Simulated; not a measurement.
# In2O3: energy landscapes

Aim: for In2O3, disturb the structure and relax it again.

Program: an electronic-structure code. Level of theory: DFT LDA, scalar-relativistic, plane waves, PAW. These are calculated values, not measurements.

3 further runs of the same task are left out: 2 that didn't finish, 1 set aside as unsound or not needed.

### 1 The structure to begin with

It takes space group R-3c (No. 167, trigonal). The conventional cell has a = 5.462 Å, b = 5.462 Å, c = 14.372 Å, α = 90.00°, β = 90.00°, γ = 120.00°. In (site symmetry 3) is surrounded by 6 O at 2.11 to 2.24 Å. O (site symmetry 2) has 4 In at 2.11 to 2.24 Å in its first shell of neighbours.

As a file:

```
CELL_PARAMETERS angstrom
2.73089 1.57668 4.79072
-2.73089 1.57668 4.79072
0.00000 -3.15336 4.79072
ATOMIC_POSITIONS crystal
In 0.35768 0.35768 0.35768
In 0.14232 0.14232 0.14232
In 0.64232 0.64232 0.64232
In 0.85768 0.85768 0.85768
O 0.54553 0.95447 0.25000
O 0.25000 0.54553 0.95447
O 0.95447 0.25000 0.54553
O 0.45447 0.04553 0.75000
O 0.75000 0.45447 0.04553
O 0.04553 0.75000 0.45447
```

It is the result of an earlier relaxation at this level (volume 12.38 Å³/atom; gap on the mesh: 1.29 eV).

### 2 The undisturbed cell

Input file input.yaml:

```yaml
crystal:
  lattice:
    - [2.7308925936, 1.576681574, 4.7907163937]
    - [-2.7308925936, 1.576681574, 4.7907163937]
    - [0.0, -3.1533631481, 4.7907163937]
  atoms:
    - { symbol: In, position: [0.3576778356, 0.3576778356, 0.3576778356] }
    - { symbol: In, position: [0.1423221644, 0.1423221644, 0.1423221644] }
    - { symbol: In, position: [0.6423221644, 0.6423221644, 0.6423221644] }
    - { symbol: In, position: [0.8576778356, 0.8576778356, 0.8576778356] }
    - { symbol: O, position: [0.5455327466, 0.9544672534, 0.25] }
    - { symbol: O, position: [0.25, 0.5455327466, 0.9544672534] }
    - { symbol: O, position: [0.9544672534, 0.25, 0.5455327466] }
    - { symbol: O, position: [0.4544672534, 0.0455327466, 0.75] }
    - { symbol: O, position: [0.75, 0.4544672534, 0.0455327466] }
    - { symbol: O, position: [0.0455327466, 0.75, 0.4544672534] }
basis:
  ecutwfc: 420
kpoints:
  mp_grid: { grid: [6, 6, 6] }
hamiltonian:
  xc: lda
scf:
  occupations: { method: gaussian, width: 0.05 }
output:
  forces: true
  stress: true
  eigenvalues: true
  write_density: true
  write_potential: true
  elf: true
  volumetric_format: npy
```

Command:

```
> dft run input.yaml --threads 2 --pin off --max-ram 5120MiB --backend cpu --events-out ev --progress --plain --runs-dir out
```

The program printed, cut to the lines that bear on the results:

```text
Warning: RAYON_NUM_THREADS=2 ignored (pool sized by the plan → 2); use --threads N
[...]
Pseudopotentials: kind: paw
Pseudopotential: In, paw, valence charge 13, recommended cutoff 420 eV (normal), In.paw
Pseudopotential: O, paw, valence charge 6, recommended cutoff 420 eV (normal), O.paw
Functional definition: SPW92
[...]
Crystal: 10 atoms, lattice volume = 123.766 Å³
Basis set: ecut = 420 eV, 2417 PW (Γ)
Bands: 54, of which v1, the nominal top of the filled ones, is band 44 counted from 1 (43 counted from 0)
Symmetry: 12 space group operations
Space group: R-3c (ITA 167), of the structure as read, at distance tolerance 5.0e-5 Å
k-points: 32 of 216
[...]
E sigma→0 (E₀):  -25161.368515 eV
Fermi energy:    9.537888 eV
[...]
--- Forces (eV/Å), atoms counted from 1 ---
  atom   1  In     0.00000000     0.00000000    -0.00000506
  atom   2  In     0.00000000    -0.00000000     0.00000506
  atom   3  In    -0.00000000    -0.00000000     0.00000506
  atom   4  In    -0.00000000     0.00000000    -0.00000506
  atom   5  O      0.00001956     0.00000000    -0.00000000
  atom   6  O     -0.00000978     0.00001694     0.00000000
  atom   7  O     -0.00000978    -0.00001694    -0.00000000
  atom   8  O     -0.00001956    -0.00000000     0.00000000
[...]
--- Stress (GPa, compression-positive) ---
       -0.004520       0.000000      -0.000000
        0.000000      -0.004520       0.000000
       -0.000000       0.000000      -0.008457
  P = ⅓ Tr σ = -0.0058 GPa (-0.058 kbar)
--- Band table (eV; the first three rows and the last of 32) ---
[...]
```

Run time: 4.4 s. Hardware: 2 threads of Intel Xeon 6975P-C (Granite Rapids), shared host; peak memory 0.54 GiB.

Axes a, b and c in the maps are those of this run's conventional cell (a, b, c = 5.462, 5.462, 14.372 Å).

Density in a lattice plane of the grid's cell (edges 5.46 and 14.37 Å, at 0.333 of the third edge), which holds In and O.

Ten even steps from ' ' (0.03 e/Å³) to '@' (9.81 e/Å³):
```
::..        ==**..  
++::              ..
                    
      ..            
    ..**--          
      ..    ##@@..  
            ::--    
++                ==
::                ::
            ==**..  
      ::..  ==**..  
    ..++::          
                    
..                  
**--              ..
..          ##@@..  
            ::--    
      --++..        
      ..--          
            ==**..  
```
Columns run along the first of these edges and rows up along the second, over one cell in 10 and 20 even steps from the bottom left corner. Atoms in the plane (fractional): In at (0.67, 0.69), In at (0.67, 0.48), In at (0.67, 0.98), In at (0.67, 0.19), O at (0.96, 0.58), O at (0.37, 0.08).

ELF in the same plane.

Values, 12 rows by 6 columns:
```
0.46 0.70 0.03 0.12 0.26 0.33
0.23 0.08 0.23 0.04 0.02 0.04
0.03 0.70 0.48 0.30 0.26 0.12
0.23 0.07 0.23 0.19 0.01 0.19
0.47 0.38 0.03 0.07 0.08 0.77
0.23 0.07 0.22 0.19 0.01 0.19
0.03 0.70 0.48 0.31 0.26 0.12
0.23 0.08 0.22 0.04 0.02 0.04
0.43 0.70 0.03 0.12 0.26 0.34
0.23 0.07 0.22 0.19 0.01 0.19
0.03 0.39 0.47 0.79 0.08 0.07
0.23 0.07 0.23 0.19 0.01 0.19
```
Columns run along the first of these edges and rows up along the second, over one cell in 6 and 12 even steps from the bottom left corner. Atoms in the plane (fractional): In at (0.67, 0.69), In at (0.67, 0.48), In at (0.67, 0.98), In at (0.67, 0.19), O at (0.96, 0.58), O at (0.37, 0.08).

Both are smooth fields of the valence electrons: close to the nuclei they are not physical.

Outside the cores ELF peaks at 0.84 in the shell around O, 0.6 Å from O.

The reference gives a free energy of -25161.3685 eV, pressure -0.01 GPa, largest force 0.000 eV/Å and gap on the mesh 1.29 eV.

### 3 The disturbance

All In atoms moved 0.3 Å in one direction. Displacements in the unstrained cell, with the mean shift removed:

```csv
atom,ux (Å),uy (Å),uz (Å)
In1,0.006,0.138,-0.115
In2,0.006,0.138,-0.115
In3,0.006,0.138,-0.115
In4,0.006,0.138,-0.115
O5,-0.004,-0.092,0.077
O6,-0.004,-0.092,0.077
O7,-0.004,-0.092,0.077
O8,-0.004,-0.092,0.077
O9,-0.004,-0.092,0.077
O10,-0.004,-0.092,0.077
```

### 4 Single point of the disturbed structure

Input file input.yaml:

```yaml
crystal:
  lattice:
    - [2.7308925936, 1.576681574, 4.7907163937]
    - [-2.7308925936, 1.576681574, 4.7907163937]
    - [0.0, -3.1533631481, 4.7907163937]
  atoms:
    - { symbol: In, position: [0.3654017568, 0.3632311825, 0.3204169637] }
    - { symbol: In, position: [0.1500460856, 0.1478755113, 0.1050612925] }
    - { symbol: In, position: [0.6500460856, 0.6478755113, 0.6050612925] }
    - { symbol: In, position: [0.8654017568, 0.8632311825, 0.8204169637] }
    - { symbol: O, position: [0.5403834658, 0.9507650221, 0.2748405813] }
    - { symbol: O, position: [0.2448507192, 0.5418305153, 0.9793078347] }
    - { symbol: O, position: [0.9493179726, 0.2462977687, 0.5703733279] }
    - { symbol: O, position: [0.4493179726, 0.0418305153, 0.7748405813] }
    - { symbol: O, position: [0.7448507192, 0.4507650221, 0.0703733279] }
    - { symbol: O, position: [0.0403834658, 0.7462977687, 0.4793078347] }
basis:
  ecutwfc: 420
kpoints:
  mp_grid: { grid: [6, 6, 6] }
hamiltonian:
  xc: lda
scf:
  occupations: { method: gaussian, width: 0.05 }
output:
  forces: true
  stress: true
  eigenvalues: true
```

Command:

```
> dft run input.yaml --threads 2 --pin off --max-ram 5120MiB --backend cpu --events-out ev --progress --plain --runs-dir out
```

The program printed, cut to the lines that bear on the results:

```text
Warning: RAYON_NUM_THREADS=2 ignored (pool sized by the plan → 2); use --threads N
[...]
[... 4 set-up lines as earlier in the session ...]
[...]
Crystal: 10 atoms, lattice volume = 123.766 Å³
Basis set: ecut = 420 eV, 2417 PW (Γ)
[...]
  atom   5  O     -1.46433882     2.94699550    -1.95652035
  atom   6  O     -1.03120861     2.02352390    -1.69562973
  atom   7  O      0.28053981     0.84937770     0.15438462
  atom   8  O      1.72268910     3.21717253    -2.01682091
[...]
--- Stress (GPa, compression-positive) ---
        9.201023       0.336386      -0.402586
        0.336386      10.064508      -6.179394
       -0.402586      -6.179394       7.473789
  P = ⅓ Tr σ = 8.9131 GPa (89.131 kbar)
--- Band table (eV; the first three rows and the last of 112) ---
[...]
```

It took 21 s on 2 threads of Intel Xeon 6975P-C (Granite Rapids), shared host; peak memory 0.78 GiB.

[end of part 1 of 4]
